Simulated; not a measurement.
# FeCo3: further runs on the relaxed cell, part 2 of 2

The task, for FeCo3: relax it again with other functionals.

DFT PBE, scalar-relativistic, plane waves, PAW. Steps at another level of theory say so in their titles or inputs.

## 3. The cell under PBE+D3(BJ)

Contents of input.yaml:

```yaml
crystal:
  lattice:
    - [3.5450482607, 0.0, 0.0]
    - [0.0, 3.5450482607, 0.0]
    - [0.0, 0.0, 3.5450482607]
  atoms:
    - { symbol: Fe, position: [0.0, 0.0, 0.0], spin: 2.89 }
    - { symbol: Co, position: [0.5, 0.5, 0.0], spin: 1.86 }
    - { symbol: Co, position: [0.5, 0.0, 0.5], spin: 1.86 }
    - { symbol: Co, position: [0.0, 0.5, 0.5], spin: 1.86 }
basis:
  ecutwfc: 420
kpoints:
  mp_grid: { grid: [12, 12, 12] }
hamiltonian:
  xc: pbe
  dispersion: d3bj
scf:
  occupations: { method: gaussian, width: 0.1 }
output:
  forces: true
  stress: true
  eigenvalues: true
  populations: true
  write_density: true
  write_potential: true
  elf: true
  volumetric_format: npy
magnetization:
  spin_polarized: true
relax:
  adjacent_minimum: "off"
  f_tol: 0.005
  max_steps: 50
  cell: { stress_tol: 0.05 }
```

Launch:

```sh
> dft run input.yaml --threads 1 --pin off --max-ram 2560MiB --backend cpu --events-out ev --progress --plain --runs-dir out
```

Standard output:

```text
Warning: RAYON_NUM_THREADS=1 ignored (pool sized by the plan → 1); use --threads N
Engine: dft, x86_64-unknown-linux-gnu
Pseudopotentials: kind: paw
Pseudopotential: Fe, paw, valence charge 16, recommended cutoff 420 eV (normal), Fe.paw
Pseudopotential: Co, paw, valence charge 17, recommended cutoff 420 eV (normal), Co.paw
Functional definition: PBE
  parameter kappa = 0.804
  parameter beta = 0.06672455060314922
  exchange = pbe_x(kappa = kappa, mu = beta*pi^2/3)
  correlation = pbe_c(beta = beta)
Crystal: 4 atoms, lattice volume = 44.552 Å³
Basis set: ecut = 420 eV, 895 PW (Γ), exchange–correlation on 48×48×48 points (8 copies of the dense FFT grid, shifted against one another)
Bands: 46, of which v1, the nominal top of the filled ones, is band 34 counted from 1 (33 counted from 0)
Symmetry: 48 space group operations
Space group: Pm-3m (ITA 221), of the structure as read, at distance tolerance 3.5e-5 Å
Magnetic group: BNS 221.92 (UNI 1594), of the structure as read, at distance tolerance 3.5e-5 Å
k-points: 84 of 1728
Non-local potential: Fe, projectors of the file, l = 0: 3, l = 1: 2, l = 2: 3, l = 3: 1
Non-local potential: Co, projectors of the file, l = 0: 3, l = 1: 2, l = 2: 3, l = 3: 1
PAW form: soft (Blöchl's): semilocal exchange-correlation on the pseudo side does not see the compensation charge
PAW one-centre angular grid: Fe, 590 points (default); XC on 64 Gauss nodes
PAW one-centre angular grid: Co, 590 points (default); XC on 64 Gauss nodes
Initial density: superposition of atomic densities (chi_scale 0.1, normalization cell)
Starting moments: Σ|m| = 8.47 μB on 4 of 4 sites
Initial wavefunctions: pseudopotential atomic-orbital guess
Functional: x = pbe(κ = 0.804, μ = 0.2195149727645171), c = pbe(β = 0.06672455060314922)
SCF iter   1: F=—  HF=-19859.391652 eV  |F-HF|=—  |Δ(HF+E_count)|=         —  Δρ=8.96e-2 (↑4.16e-2 ↓8.96e-2)  dr2=4.39e0  dr2_m=3.12e-1  M=7.807 μB ∫|m|=8.050 μB  β_m=0.30  ethr=3.10e-3  ⟨swp⟩=5.6  Hψ=24791  notcnv=0  defer=156
Mixer restart at iter 1: flushing history
preconditioner: auto → Kerker (q_TF=auto, 2.920 Å⁻¹)  [metal: Δε(μ)=0.004 eV  Ē_g=8.759 eV  σ=0.100 eV  W_gap=0.02  n_scr=18 (ndim 8)  ℏωp=32.9 eV  f_vac=0.000  D(μ)=3.81/eV (n_scr^D=32)]
spin=Collinear: Kerker preconditioning applied to the charge; magnetization (m = ρ↑ − ρ↓) channel mixes plain (no charge-response kernel on spin).
SCF iter   2: F=—  HF=-19858.053755 eV  |F-HF|=—  |Δ(HF+E_count)|=    1.34e0  Δρ=3.85e-2 (↑1.49e-2 ↓3.85e-2)  dr2=3.59e-1  dr2_m=2.38e-1  M=7.829 μB ∫|m|=8.141 μB  β_m=0.37  ethr=3.10e-3  ⟨swp⟩=2.4  Hψ=12530  notcnv=0  defer=775
SCF iter   3: F=—  HF=-19859.170040 eV  |F-HF|=—  |Δ(HF+E_count)|=    1.12e0  Δρ=1.94e-2 (↑1.94e-2 ↓1.35e-2)  dr2=3.69e-2  dr2_m=8.84e-2  M=7.767 μB ∫|m|=8.165 μB  β_m=0.60  ethr=5.36e-4  ⟨swp⟩=2.1  Hψ=9789  notcnv=0  defer=776
SCF iter   4: F=—  HF=-19860.278630 eV  |F-HF|=—  |Δ(HF+E_count)|=         —  Δρ=1.49e-2 (↑1.27e-2 ↓1.49e-2)  dr2=1.88e-1  dr2_m=8.02e-3  M=7.593 μB ∫|m|=8.085 μB  β_m=0.60  ethr=5.51e-5  ⟨swp⟩=2.0  Hψ=14932  notcnv=0  defer=775
Mixer restart at iter 4: flushing history
SCF iter   5: F=—  HF=-19860.458779 eV  |F-HF|=—  |Δ(HF+E_count)|=   1.80e-1  Δρ=5.96e-3 (↑5.96e-3 ↓4.35e-3)  dr2=1.48e-2  dr2_m=3.09e-3  M=7.527 μB ∫|m|=8.051 μB  β_m=0.59  ethr=5.51e-5  ⟨swp⟩=2.0  Hψ=15383  notcnv=0  defer=777
SCF iter   6: F=—  HF=-19860.472410 eV  |F-HF|=—  |Δ(HF+E_count)|=   1.36e-2  Δρ=6.66e-3 (↑3.33e-3 ↓6.66e-3)  dr2=3.23e-2  dr2_m=2.08e-3  M=7.493 μB ∫|m|=8.033 μB  β_m=0.72  ethr=2.21e-5  ⟨swp⟩=2.0  Hψ=14472  notcnv=0  defer=786
SCF iter   7: F=—  HF=-19860.479574 eV  |F-HF|=—  |Δ(HF+E_count)|=   7.16e-3  Δρ=3.33e-3 (↑2.09e-3 ↓3.33e-3)  dr2=6.78e-3  dr2_m=3.03e-4  M=7.447 μB ∫|m|=8.012 μB  β_m=0.72  ethr=2.21e-5  ⟨swp⟩=2.0  Hψ=14678  notcnv=0  defer=777
SCF iter   8: F=—  HF=-19860.482523 eV  |F-HF|=—  |Δ(HF+E_count)|=   2.95e-3  Δρ=2.18e-3 (↑1.90e-3 ↓2.18e-3)  dr2=3.19e-3  dr2_m=1.79e-4  M=7.452 μB ∫|m|=8.013 μB  β_m=0.80  ethr=1.01e-5  ⟨swp⟩=2.2  Hψ=10353  notcnv=0  defer=786
SCF iter   9: F=—  HF=-19860.482596 eV  |F-HF|=—  |Δ(HF+E_count)|=   7.33e-5  Δρ=5.56e-4 (↑4.98e-4 ↓5.56e-4)  dr2=3.98e-4  dr2_m=6.41e-6  M=7.463 μB ∫|m|=8.022 μB  β_m=0.82  ethr=4.76e-6  ⟨swp⟩=2.1  Hψ=13255  notcnv=0  defer=786
SCF iter  10: F=—  HF=-19860.482643 eV  |F-HF|=—  |Δ(HF+E_count)|=   4.66e-5  Δρ=1.24e-4 (↑8.64e-5 ↓1.24e-4)  dr2=1.37e-5  dr2_m=8.12e-7  M=7.459 μB ∫|m|=8.020 μB  β_m=0.88  ethr=5.95e-7  ⟨swp⟩=2.0  Hψ=10226  notcnv=0  defer=786
SCF iter  11: F=—  HF=-19860.482642 eV  |F-HF|=—  |Δ(HF+E_count)|=   8.70e-7  Δρ=1.01e-4 (↑4.36e-5 ↓1.01e-4)  dr2=5.75e-6  dr2_m=5.94e-7  M=7.458 μB ∫|m|=8.019 μB  β_m=0.94  ethr=2.04e-8  ⟨swp⟩=2.1  Hψ=11555  notcnv=0  defer=786
SCF iter  12: F=—  HF=-19860.482643 eV  |F-HF|=—  |Δ(HF+E_count)|=   5.10e-7  Δρ=1.08e-5 (↑1.08e-5 ↓8.16e-6)  dr2=6.35e-8  dr2_m=1.22e-8  M=7.458 μB ∫|m|=8.019 μB  β_m=0.97  ethr=8.59e-9  ⟨swp⟩=2.0  Hψ=10700  notcnv=0  defer=786
SCF iter  13: F=—  HF=-19860.482643 eV  |F-HF|=—  |Δ(HF+E_count)|=   8.32e-9  Δρ=6.63e-6 (↑5.16e-6 ↓6.63e-6)  dr2=4.69e-8  dr2_m=7.19e-10  M=7.458 μB ∫|m|=8.019 μB  β_m=0.98  ethr=9.48e-11  ⟨swp⟩=2.0  Hψ=12370  notcnv=0  defer=786
SCF iter  14: F=-19860.482643 eV  HF=-19860.482643 eV  |F-HF|=3.24e-8  |Δ(HF+E_count)|=   1.74e-9  Δρ=7.41e-6 (↑1.90e-6 ↓7.41e-6)  dr2=3.51e-8  dr2_m=3.21e-9  M=7.458 μB ∫|m|=8.019 μB  ethr=7.00e-11  ⟨swp⟩=10.2  Hψ=47288  notcnv=0
SCF 1 converged in 14 iterations: F = -19860.482643 eV  dr2 = 3.51e-8
relax step   1: F+E_penalty+E_count = -19860.48264250 eV  Δ(F+E_penalty+E_count) = +0.000e0 eV  max|allowed force component| = 5.159e-28 eV/Å  Δτ_max = 0.0000 Å  P = -5.863 GPa  Ω = 44.552 Å³  (14 SCF iters, dr2 threshold 1.00e-7 eV, accepted)
[... 19 lines left out ...]
relax step   2: F+E_penalty+E_count = -19860.50298967 eV  Δ(F+E_penalty+E_count) = -2.035e-2 eV  max|allowed force component| = 3.951e-29 eV/Å  Δτ_max = 0.0000 Å  P = -2.793 GPa  Ω = 43.830 Å³  energy of the carried Pulay correction = +7.399e-4 eV  (11 SCF iters, dr2 threshold 4.00e-7 eV, accepted)
[... 14 lines left out ...]
relax step   3: F+E_penalty+E_count = -19860.50892462 eV  Δ(F+E_penalty+E_count) = -5.935e-3 eV  max|allowed force component| = 1.880e-29 eV/Å  Δτ_max = 0.0000 Å  P = +0.194 GPa  Ω = 43.193 Å³  energy of the carried Pulay correction = +1.403e-3 eV  (10 SCF iters, dr2 threshold 4.00e-7 eV, accepted)
[... 12 lines left out ...]
relax step   4: F+E_penalty+E_count = -19860.50890551 eV  Δ(F+E_penalty+E_count) = +1.911e-5 eV  max|allowed force component| = 2.702e-29 eV/Å  Δτ_max = 0.0000 Å  P = -0.008 GPa  Ω = 43.234 Å³  energy of the carried Pulay correction = +1.360e-3 eV  (8 SCF iters, dr2 threshold 9.37e-8 eV, accepted)
[... 15 lines left out ...]
relax step   5: F+E_penalty+E_count = -19860.50773386 eV  Δ(F+E_penalty+E_count) = +1.172e-3 eV  max|allowed force component| = 3.103e-29 eV/Å  Δτ_max = 0.0000 Å  P = -0.033 GPa  Ω = 43.234 Å³  stress off target by 3.26e-2 GPa  SCF on the basis re-selected at this cell (its energy is not comparable with the rows above)  (11 SCF iters)
basis re-selected at this cell: Δ(F+E_penalty+E_count) = +1.172e-3 eV, ΔP = -0.024 GPa vs the last step (what re-selecting the basis moved, of the pressure what is left beyond the Pulay correction that the steps carried, after the strain that the cell walked since its last selection, with what the two solves' SCF thresholds leave and, on support functions, any second-order correction that the steps lacked; it is no measure of the basis error at this ecutwfc). This SCF's stress stands 3.26e-2 GPa from its target on what of the cell is left free (relax.cell.stress_tol is 5.00e-2 GPa) and its largest allowed force component is 3.10e-29 eV/Å (relax.f_tol is 5.00e-3 eV/Å): within both
SCF converged after 11 iterations
Magnetization: 7.2946 μB (37.1473 up, 29.8527 down)
Absolute magnetization: 7.8297 μB (∫|ρ↑−ρ↓|, with the PAW one-centre terms)
Spin contamination: 0.1214 ħ² per cell (⟨S²⟩ above its minimum at these occupations)
Per-site moments (μB) at R_I (Å): [(2.5746699705289373, 1.0237236863208388), (1.6493982257894646, 1.0237236863208388), (1.6493982257894624, 1.0237236863208388), (1.6493982257894637, 1.0237236863208388)]
Free energy (F): -19860.507734 eV
Harris-Foulkes:  -19860.507734 eV  (|F-HF|=0.00e0)
Internal energy: -19860.487711 eV  (E = F + TS)
E sigma→0 (E₀):  -19860.497722 eV
Entropy (-TS):   -0.020023 eV (-5.006 meV/atom)
Fermi energy:    19.069243 eV
--- Per-component energies (eV) ---
  E_band       = -919.463346
  E_kinetic    = 1713.475407
  E_local      = -10494.247247  (includes V_loc(G=0)·N_el)
  E_nonlocal   = 1582.163101
  E_hartree    = 4406.945465
  E_xc         = -595.666255
  E_vxc        = -768.401099  (∫ρ·V_xc dr)
  E_paw        = -5912.921731  (= ΣΔE_a)
  E_vpaw       = -1766.345596  (= ΣTr[D̂ρ^β])
  E_aug_tail   = 0.001190  (compensation charges beyond the density's cutoff)
  E_ewald      = -10558.606607
  E_disp       = -1.631034  (pairwise vdW)
  E_smearing   = -0.020023  (= −TS)
  E_closure    = -0.000000  (closes the sum)
  Σ components = -19860.507734   (vs F -19860.507734, Δ=0.00e0)
--- Forces (eV/Å), atoms counted from 1 ---
  atom   1  Fe     0.00000000    -0.00000000    -0.00000000
  atom   2  Co     0.00000000     0.00000000     0.00000000
  atom   3  Co    -0.00000000     0.00000000    -0.00000000
  atom   4  Co     0.00000000    -0.00000000     0.00000000
  max |Σ_I F_I| component: 4.42e-29 eV/Å
--- Stress (GPa, compression-positive) ---
       -0.032591       0.000000      -0.000000
        0.000000      -0.032591      -0.000000
       -0.000000      -0.000000      -0.032591
  P = ⅓ Tr σ = -0.0326 GPa (-0.326 kbar)
--- Band table (eV; the first three rows and the last of 168) ---
  k-point 0 ↑: bands = ["-76.9491", "-76.8933", "-76.8933", "-69.2823", "-40.3106", "-40.3106", "-40.3106", "-40.1288", "-40.1288", "-40.1288", "-40.0827", "-40.0827", "-40.0827", "-35.3244", "-35.3244", "-35.3244", "9.9975", "13.6660", "13.6660", "13.8007", "14.4199", "14.4199", "14.4199", "16.4684", "16.4684", "16.4684", "17.5190", "17.5190", "18.2915", "18.3882", "18.3882", "18.6916", "18.6916", "18.6916", "18.9177", "18.9177", "18.9177", "21.5925", "21.5925", "21.5925", "28.8160", "28.8160", "28.9293", "33.7520", "33.7520", "33.7520"]
[... 3 lines left out ...]
--- Relaxed structure (4 steps of the walk, 4 accepted, 1 SCFs on fresh bases) ---
  F+E_penalty+E_count = -19860.50773386 eV   max|allowed force component| = 3.103e-29 eV/Å   (the final SCF, on the basis selected at the relaxed cell)
  cell:  # Å, volume = 43.2336 Å³
    - [3.509730718345479, -8.024708101613483e-35, 1.2839532962581574e-34]
    - [4.814824860968089e-35, 3.509730718345479, 0.0]
    - [1.2839532962581574e-34, 0.0, 3.509730718345479]
  atoms:
    - { symbol: Fe, position: [8.149098980307061e-35, -6.790915816292152e-36, 4.5272772112328494e-36] }
    - { symbol: Co, position: [0.5, 0.5, -1.3581831633583257e-35] }
    - { symbol: Co, position: [0.5, -6.790915816960737e-36, 0.5] }
    - { symbol: Co, position: [-2.7163663267443963e-35, 0.5, 0.5] }
--- Löwdin populations: 4 sites ---
  site symbol       q [e]    m [muB]
     0     Fe     15.7935     2.6210
     1     Co     16.7707     1.6415
     2     Co     16.7707     1.6415
     3     Co     16.7707     1.6415
  spilling = 0.013349 (of n_electrons = 67.000000)
```

It took 86 s on 1 thread of Intel Xeon Platinum 8488C (Sapphire Rapids), shared host; peak memory 0.62 GiB.

Step by step:

```
step  energy from step 1 (eV/cell)  largest force component (eV/Å)  pressure (GPa)  volume (Å³)
   1                        0.0000                          0.0000           -5.86        44.55
   2                       -0.0203                          0.0000           -2.79        43.83
   3                       -0.0263                          0.0000            0.19        43.19
   4                       -0.0263                          0.0000           -0.01        43.23
   5                       -0.0251                          0.0000           -0.03        43.23
```

Step 1 is the start. Step 5 repeats the geometry before it on a plane-wave basis chosen anew for that cell, so its energy need not be comparable with the rows above.

|  | before | after | change |
| --- | --- | --- | --- |
| a (Å) | 3.545 | 3.510 | -1.0 % |
| b (Å) | 3.545 | 3.510 | -1.0 % |
| c (Å) | 3.545 | 3.510 | -1.0 % |
| volume (Å³/atom) | 11.14 | 10.81 | -3.0 % |
| shortest distance (Å) | 2.507 | 2.482 | -1.0 % |
| space group (0.01 Å) | Pm-3m | Pm-3m | same |

The run keeps the 48 symmetry operations of the start, so it could not have lowered the symmetry.

Per atom:

```csv
atom,moment in the atom's sphere (μB),Löwdin electrons
Fe1,2.57,15.79
Co2,1.65,16.77
Co3,1.65,16.77
Co4,1.65,16.77
```

The Löwdin counts miss 0.89 of the 67 electrons, which the atomic orbitals do not span, so they are no charges.

Density in a lattice plane of the grid's cell (edges 3.51 and 3.51 Å, at 1.000 of the third edge), which holds Fe and Co.

Values in e/Å³, 12 rows by 12 columns:
```
20.36 12.06  2.87  0.61  0.27  0.23  0.23  0.23  0.27  0.61  2.87 12.06
 4.46  2.87  0.89  0.41  0.29  0.28  0.26  0.28  0.29  0.41  0.89  2.87
 0.78  0.61  0.41  0.36  0.42  0.63  0.79  0.63  0.42  0.36  0.41  0.61
 0.27  0.27  0.29  0.42  0.95  2.60  3.99  2.60  0.95  0.42  0.29  0.27
 0.23  0.23  0.28  0.63  2.60 13.64 26.84 13.64  2.60  0.63  0.28  0.23
 0.24  0.23  0.26  0.79  3.99 26.84 56.91 26.84  3.99  0.79  0.26  0.23
 0.23  0.23  0.28  0.63  2.60 13.64 26.84 13.64  2.60  0.63  0.28  0.23
 0.27  0.27  0.29  0.42  0.95  2.60  3.99  2.60  0.95  0.42  0.29  0.27
 0.78  0.61  0.41  0.36  0.42  0.63  0.79  0.63  0.42  0.36  0.41  0.61
 4.46  2.87  0.89  0.41  0.29  0.28  0.26  0.28  0.29  0.41  0.89  2.87
20.36 12.06  2.87  0.61  0.27  0.23  0.23  0.23  0.27  0.61  2.87 12.06
35.66 20.36  4.46  0.78  0.27  0.23  0.24  0.23  0.27  0.78  4.46 20.36
```
Columns run along the first of these edges and rows up along the second, over one cell in 12 and 12 even steps from the bottom left corner. Atoms in the plane (fractional): Fe at (0.00, 0.00), Co at (0.50, 0.50).

ELF in the same plane.

Values, 12 rows by 12 columns:
```
0.76 0.64 0.36 0.17 0.22 0.30 0.31 0.30 0.22 0.17 0.36 0.64
0.44 0.36 0.22 0.19 0.28 0.24 0.21 0.24 0.28 0.19 0.22 0.36
0.18 0.17 0.19 0.24 0.21 0.17 0.16 0.17 0.21 0.24 0.19 0.17
0.19 0.22 0.28 0.21 0.20 0.32 0.42 0.32 0.20 0.21 0.28 0.22
0.30 0.30 0.24 0.17 0.32 0.73 0.89 0.73 0.32 0.17 0.24 0.30
0.34 0.31 0.21 0.16 0.42 0.89 0.98 0.89 0.42 0.16 0.21 0.31
0.30 0.30 0.24 0.17 0.32 0.73 0.89 0.73 0.32 0.17 0.24 0.30
0.19 0.22 0.28 0.21 0.20 0.32 0.42 0.32 0.20 0.21 0.28 0.22
0.18 0.17 0.19 0.24 0.21 0.17 0.16 0.17 0.21 0.24 0.19 0.17
0.44 0.36 0.22 0.19 0.28 0.24 0.21 0.24 0.28 0.19 0.22 0.36
0.76 0.64 0.36 0.17 0.22 0.30 0.31 0.30 0.22 0.17 0.36 0.64
0.89 0.76 0.44 0.18 0.19 0.30 0.34 0.30 0.19 0.18 0.44 0.76
```
Columns run along the first of these edges and rows up along the second, over one cell in 12 and 12 even steps from the bottom left corner. Atoms in the plane (fractional): Fe at (0.00, 0.00), Co at (0.50, 0.50).

Both are smooth fields of the valence electrons: close to the nuclei they are not physical.

Spin density (up less down) in a lattice plane of the grid's cell (edges 3.51 and 3.51 Å, at 1.000 of the third edge), which holds Fe and Co.

Ten even steps from '0' (-0.02 e/Å³) to '9' (7.41 e/Å³):
```
754210000000000000001245
432100000000000000000123
111000000000000000000011
000000000000000000000000
000000000000000000000000
000000000000000000000000
000000000000100000000000
000000000012321000000000
000000000135653100000000
000000000147974100000000
000000000135653100000000
000000000012321000000000
000000000000100000000000
000000000000000000000000
000000000000000000000000
000000000000000000000000
111000000000000000000011
432100000000000000000123
754210000000000000001245
975210000000000000001257
```
Columns run along the first of these edges and rows up along the second, over one cell in 24 and 20 even steps from the bottom left corner. Atoms in the plane (fractional): Fe at (0.00, 0.00), Co at (0.50, 0.50).

## 4. Changed: hubbard.sites [{species: Fe, l: d, u_eff: 4.0}], hubbard.double_counting fll, occupations.method methfessel_paxton, occupations.width 0.15, preconditioner kerker_dos

Contents of input.yaml:

```yaml
crystal:
  lattice:
    - [3.5097307183, 0.0, 0.0]
    - [0.0, 3.5097307183, 0.0]
    - [0.0, 0.0, 3.5097307183]
  atoms:
    - { symbol: Fe, position: [0.0, 0.0, 0.0], spin: 2.89 }
    - { symbol: Co, position: [0.5, 0.5, 0.0], spin: 1.86 }
    - { symbol: Co, position: [0.5, 0.0, 0.5], spin: 1.86 }
    - { symbol: Co, position: [0.0, 0.5, 0.5], spin: 1.86 }
basis:
  ecutwfc: 420
kpoints:
  mp_grid: { grid: [12, 12, 12] }
hamiltonian:
  xc: pbe
  dispersion: d3bj
  hubbard: { sites: [{ species: Fe, l: d, u_eff: 4.0 }], double_counting: fll }
scf:
  occupations: { method: methfessel_paxton, width: 0.15 }
  mixing: { preconditioner: kerker_dos }
output:
  forces: true
  eigenvalues: true
  stress: true
magnetization:
  spin_polarized: true
```

Launch:

```sh
> dft run input.yaml --threads 1 --pin off --max-ram 2560MiB --backend cpu --events-out ev --progress --plain --runs-dir out
```

Standard output, shortened:

```text
Warning: RAYON_NUM_THREADS=1 ignored (pool sized by the plan → 1); use --threads N
Fe: projections on atomic orbitals take those of the free atom [Ne] 3s2 3p6 3d6 4s2, of charge +0.00 (hamiltonian.pseudopotentials.projection_atoms); the dataset's partial waves leave at most 1.1e-6 of an orbital's norm unspanned inside its sphere
Co: projections on atomic orbitals take those of the free atom [Ne] 3s2 3p6 3d7 4s2, of charge +0.00 (hamiltonian.pseudopotentials.projection_atoms); the dataset's partial waves leave at most 1.4e-6 of an orbital's norm unspanned inside its sphere
[...]
[... 4 set-up lines as earlier in the session ...]
[...]
Crystal: 4 atoms, lattice volume = 43.234 Å³
[...]
Absolute magnetization: 8.2968 μB (∫|ρ↑−ρ↓|, with the PAW one-centre terms)
Spin contamination: 0.1919 ħ² per cell (⟨S²⟩ above its minimum at these occupations)
Per-site moments (μB) at R_I (Å): [(3.0330901445517653, 1.0237236863075734), (1.6365038179370708, 1.0237236863075734), (1.6365038179370712, 1.0237236863075734), (1.636503817937071, 1.0237236863075734)]
Free energy (F): -19857.927497 eV
[...]
E sigma→0 (E₀):  -19857.927896 eV
Entropy (-TS):   0.001599 eV (0.400 meV/atom)
Fermi energy:    19.165380 eV
[...]
--- Forces (eV/Å), atoms counted from 1 ---
  atom   1  Fe    -0.00000000     0.00000000    -0.00000000
  atom   2  Co     0.00000000     0.00000000     0.00000000
  atom   3  Co     0.00000000    -0.00000000     0.00000000
  atom   4  Co     0.00000000     0.00000000    -0.00000000
[...]
--- Stress (GPa, compression-positive) ---
        4.642582       0.000000       0.000000
        0.000000       4.642582       0.000000
        0.000000       0.000000       4.642582
  P = ⅓ Tr σ = 4.6426 GPa (46.426 kbar)
--- Band table (eV; the first three rows and the last of 168) ---
[...]
Occupation matrices written to <dir>
```

Wall time 28 s (1 thread of Intel Xeon Platinum 8488C (Sapphire Rapids), shared host); peak memory 0.72 GiB.

```csv
run,ending,energy change,pressure (GPa),gap (eV),abs. moment (μB),force (eV/Å),cycles,time
step 3,converged,0,0.0,0.00,7.83,0.00,-,86 s
variant,converged,+642.5 meV/atom (σ→0) (U changed: no physical gain or loss),4.6,0.00,8.30,0.00,22,28 s
```

Changing the Hubbard U, smearing and mixing moves the energy by +642.5 meV/atom (σ→0 values), and the pressure goes from 0.0 to 4.6 GPa and the absolute moment goes from 7.83 to 8.30 μB. The U term adds an energy of its own, so the shift says nothing about which run is better.

## 5. One structure, several functionals

Lengths are those of the vectors of the cell that was run.

```csv
functional,a (Å),b (Å),c (Å),volume (Å³/atom),against the listed cell,gap on the mesh (eV)
PBE,3.545,3.545,3.545,11.14,+0.8 %,0.00
PBEsol,3.488,3.488,3.488,10.61,-4.0 %,0.00
PBE+D3(BJ),3.510,3.510,3.510,10.81,-2.2 %,0.00
```

## 6. Results

The summary covers parts 1 to 2.

| quantity | value |
| --- | --- |
| step 4, run with hubbard.sites [{species: Fe, l: d, u_eff: 4.0}], hubbard.double_counting fll, occupations.method methfessel_paxton, occupations.width 0.15, preconditioner kerker_dos (against step 3) | +642.5 meV/atom; the pressure goes from 0.0 to 4.6 GPa; the absolute moment goes from 7.83 to 8.30 μB |

In words: The volumes rise in the order PBEsol, PBE+D3(BJ), PBE, over 5.0 %.
